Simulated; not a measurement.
# SnSe (Pmmn): band structure

Does SnSe (Pmmn) have a gap, and where are its band edges? The task is a band structure, for SnSe (Pmmn).

Computed with an electronic-structure code through its Python package. Level of theory: DFT PBEsol, plane waves, PAW.

## (1) Starting point

Symmetry: Pmmn, No. 59, orthorhombic system. The conventional cell has a = 5.744 Å, b = 13.133 Å, c = 3.046 Å, α = 90.00°, β = 90.00°, γ = 90.00°. Sn (site symmetry m) is surrounded by 3 Se at 2.77 to 2.91 Å and 2 Sn at 3.05 Å. Around Se (site symmetry m) lie 3 Sn at 2.77 to 2.91 Å.

snse.extxyz, read by the script:

```xyz
8
Lattice="5.744179 0.0 0.0 0.0 13.13297 0.0 0.0 0.0 3.045758" Properties=species:S:1:pos:R:3 pbc="T T T"
Sn    2.87208950    4.86237708    2.78161768
Sn    2.87208950    8.27059292    2.78161768
Sn    0.00000000   11.42886208    0.26414032
Sn    0.00000000    1.70410792    0.26414032
Se    2.87208950    2.11193917    0.09438195
Se    2.87208950   11.02103083    0.09438195
Se    0.00000000    8.67842417    2.95137605
Se    0.00000000    4.45454583    2.95137605
```

## (2) The script

Input file snse_bands.py:

```python
'''Bands of SnSe along a path through the zone.'''

from collections import Counter
import json

import dft as az
import numpy as np

crystal = az.Crystal.from_extxyz('snse.extxyz')

# high-symmetry points in fractions of the reciprocal vectors
path = [
    ('G', (0.0, 0.0, 0.0)),
    ('X', (0.5, 0.0, 0.0)),
    ('S', (0.5, 0.5, 0.0)),
    ('Y', (0.0, 0.5, 0.0)),
    ('G', (0.0, 0.0, 0.0)),
    ('Z', (0.0, 0.0, 0.5)),
]
model = crystal.calculation()
model = model.functional('pbesol')
model = model.occupations('Marzari-Vanderbilt')
model = model.kpoints(4, 2, 8)
model = model.band_structure([point for _, point in path], intervals=6)
model = model.scf(extra_bands=10)
model = model.density_of_states(energy_step=0.2, nscf_kmesh_spacing=0.24)
model = model.band_table()
outcome = model.run(events_out='events.ndjson')
report = outcome.report
with open('events.ndjson') as stream:
    kinds = Counter(json.loads(line)['event'] for line in stream)
print('events:', {kind: kinds[kind] for kind in ('scf_iter', 'scf_done', 'notice', 'finished')})

energy = report['free_energy_ev']
print('F of the SnSe cell: {:.6f} eV = {:.6f} Ry = {:.6f} Ha'.format(energy, energy / 13.605693, energy / 27.211386))
print('Fermi level {:.4f} eV, {} k-points, {} symmetry operations'.format(report['fermi_energy_ev'], report['n_kpoints'], report['n_symmetry_ops']))

dos = outcome.density_of_states()
energy = np.asarray(dos.energies_ev) - dos.fermi_ev
top = min(levels[-1] for levels in report['eigenvalues_ev']) - dos.fermi_ev  # the computed bands end here
total = np.asarray(dos.spin_summed_g_bin_mean_per_ev)
print('E - E_F (eV)   states/eV')
for e in np.arange(-6, min(6, top), 1.0):
    print(f'{e:8.1f} {np.interp(e, energy, total):12.3f}')

bands = outcome.band_structure()
fermi = bands.fermi_energy_ev
print(f'zero of the bands: {fermi:.3f} eV, the Fermi level found on the SCF mesh')
for spin, channel in enumerate(bands.channels):
    print('channel', spin, '- computed levels within 8 eV of the Fermi level')
    for i, (label, _) in enumerate(path):
        levels = channel.eigenvalues_ev[i * 6] - fermi
        print(f'  {label:3s}', ' '.join(f'{e:7.3f}' for e in levels if abs(e) < 8))
```

## (3) The input behind the calls

The engine receives this input:

```yaml
crystal:
  lattice:
    - [5.744179, 0.0, 0.0]
    - [0.0, 13.13297, 0.0]
    - [0.0, 0.0, 3.045758]
  atoms:
    - { symbol: Sn, position: [0.5, 0.3702420000959417, 0.9132759989467318] }
    - { symbol: Sn, position: [0.5, 0.6297579999040582, 0.9132759989467318] }
    - { symbol: Sn, position: [0.0, 0.8702420000959418, 0.08672400105326818] }
    - { symbol: Sn, position: [0.0, 0.12975799990405826, 0.08672400105326818] }
    - { symbol: Se, position: [0.5, 0.16081199987512343, 0.030988000359844742] }
    - { symbol: Se, position: [0.5, 0.8391880001248766, 0.030988000359844742] }
    - { symbol: Se, position: [0.0, 0.6608119998751234, 0.9690119996401552] }
    - { symbol: Se, position: [0.0, 0.33918800012487654, 0.9690119996401552] }
kpoints:
  mp_grid:
    grid: [4, 2, 8]
  band_path:
    path:
      - [0.0, 0.0, 0.0]
      - [0.5, 0.0, 0.0]
      - [0.5, 0.5, 0.0]
      - [0.0, 0.5, 0.0]
      - [0.0, 0.0, 0.0]
      - [0.0, 0.0, 0.5]
    npoints: 6
hamiltonian:
  xc: pbesol
scf:
  n_extra_bands: 10
  occupations:
    method: cold
output:
  dos:
    de: 0.2
    nscf_kmesh:
      kspacing: 0.24
  eigenvalues: true
```

## (4) Launch

The run is started by

```
> python snse_bands.py
```

Log:

```text
DeckWarning: basis.ecutwfc = 420 eV, auto-derived from the records' recommended cutoffs: set by Sn (normal level)
events: {'scf_iter': 7, 'scf_done': 1, 'notice': 2, 'finished': 1}
F of the SnSe cell: -45496.983491 eV = -3343.966639 Ry = -1671.983319 Ha
Fermi level 8.2232 eV, 30 k-points, 8 symmetry operations
E - E_F (eV)   states/eV
    -6.0        1.861
    -5.0        1.940
    -4.0        5.830
    -3.0        6.583
    -2.0        6.446
    -1.0        3.410
     0.0        3.982
     1.0        3.755
     2.0        4.056
zero of the bands: 8.223 eV, the Fermi level found on the SCF mesh
channel 0 - computed levels within 8 eV of the Fermi level
  G    -7.792  -6.932  -5.677  -5.501  -5.021  -4.246  -3.919  -3.558  -2.818  -1.424  -0.751   1.217   1.244   1.422   1.643   1.688   2.511   2.898   2.942   4.217   4.690   4.835   5.868   6.097
  X    -4.258  -4.258  -2.840  -2.840  -2.307  -2.307  -1.598  -1.598   0.126   0.126   0.686   0.686   0.898   0.898   1.508   1.508   1.532   1.532   3.658   3.658   5.588   5.588
  S    -3.899  -3.899  -3.462  -3.462  -2.130  -2.130  -1.626  -1.626   0.265   0.265   0.858   0.858   1.115   1.115   1.477   1.477   1.557   1.557   2.829   2.829   6.060   6.060
  Y    -7.233  -7.233  -5.597  -5.597  -4.460  -4.460  -4.076  -4.076  -2.118  -2.118   0.444   0.444   1.249   1.249   1.665   1.665   2.746   2.746   3.492   3.492   4.414   4.414   6.184   6.184
  G    -7.792  -6.932  -5.677  -5.501  -5.021  -4.246  -3.919  -3.558  -2.818  -1.424  -0.751   1.217   1.244   1.422   1.643   1.688   2.511   2.898   2.942   4.217   4.690   4.835   5.868   6.097
  Z    -6.034  -5.649  -5.380  -4.857  -4.742  -4.459  -4.324  -3.964  -3.950  -3.832  -3.176  -2.658  -2.657  -2.440  -2.229  -1.810  -1.463  -1.030  -0.879   0.302   1.524   3.002   3.312   3.484   3.529   4.292
```

(Warnings from the package without file and line.)

Wall time 53 s (1 thread of Arm Neoverse V2, shared host); peak memory 0.69 GiB.

## (5) The run's own record

From the engine's report, whether the script printed it or not:

| item | value |
| --- | --- |
| SCF cycles in all | 7 |
| k-points solved | 30 |
| plane waves | 4467 |
| bands | 70 |
| valence electrons | 120 |
| free energy (eV) | -45496.98349 |
| Fermi level (eV) | 8.223 |
| lowest empty less highest filled level on the mesh, by band count (eV) | -2.885 |

## (6) The bands that the run computed

The run's results hold a band table, bands.tsv.

From bands.tsv, the levels nearest the Fermi level at the path's corners, in eV from the Fermi level:

```
point  band 54  band 55  band 56  band 57  band 58  band 59  band 60  band 61
    Γ    -3.56    -2.82    -1.42    -0.75     1.22     1.24     1.42     1.64
    X    -2.31    -1.60    -1.60     0.13     0.13     0.69     0.69     0.90
    S    -2.13    -1.63    -1.63     0.26     0.26     0.86     0.86     1.11
    Y    -4.08    -2.12    -2.12     0.44     0.44     1.25     1.25     1.67
    Γ    -3.56    -2.82    -1.42    -0.75     1.22     1.24     1.42     1.64
    Z    -3.83    -3.18    -2.66    -2.66    -2.44    -2.23    -1.81    -1.46
```

## (7) The density of states that the run wrote

From dos.tsv among the run's results, states per cell in windows of 2 eV from the Fermi level (on a coarse mesh the curve is spiky, and it ends where the bands solved end):

| from | to | states |
| --- | --- | --- |
| -10 | -8 | 2.31 |
| -8 | -6 | 4.67 |
| -6 | -4 | 5.37 |
| -4 | -2 | 11.37 |
| -2 | 0 | 8.32 |
| 0 | 2 | 7.97 |
| 2 | 4 | 8.49 |
| 4 | 6 | 3.49 |

## (8) Outcome

| quantity | value |
| --- | --- |
| free energy | -45496.9835 eV (-5687.1229 eV/atom) |
| bands on the path | cross the Fermi level |

**Reading.** Bands cross the Fermi level along the path, so it is a metal at this level. For a metal this k-point mesh is coarse: on a finer one energies can move by several to tens of meV an atom and pressures by half a GPa or more, differences at one mesh by less. The zero of the levels is a convention of the potentials, so an absolute Fermi energy is no work function. This cell is a computed structure, which may not be the phase found in nature. Levels are Kohn-Sham eigenvalues on this mesh, without spin-orbit coupling. The computed bands are complete only to about 2.4 eV above the Fermi level; beyond that the density of states is undercounted.
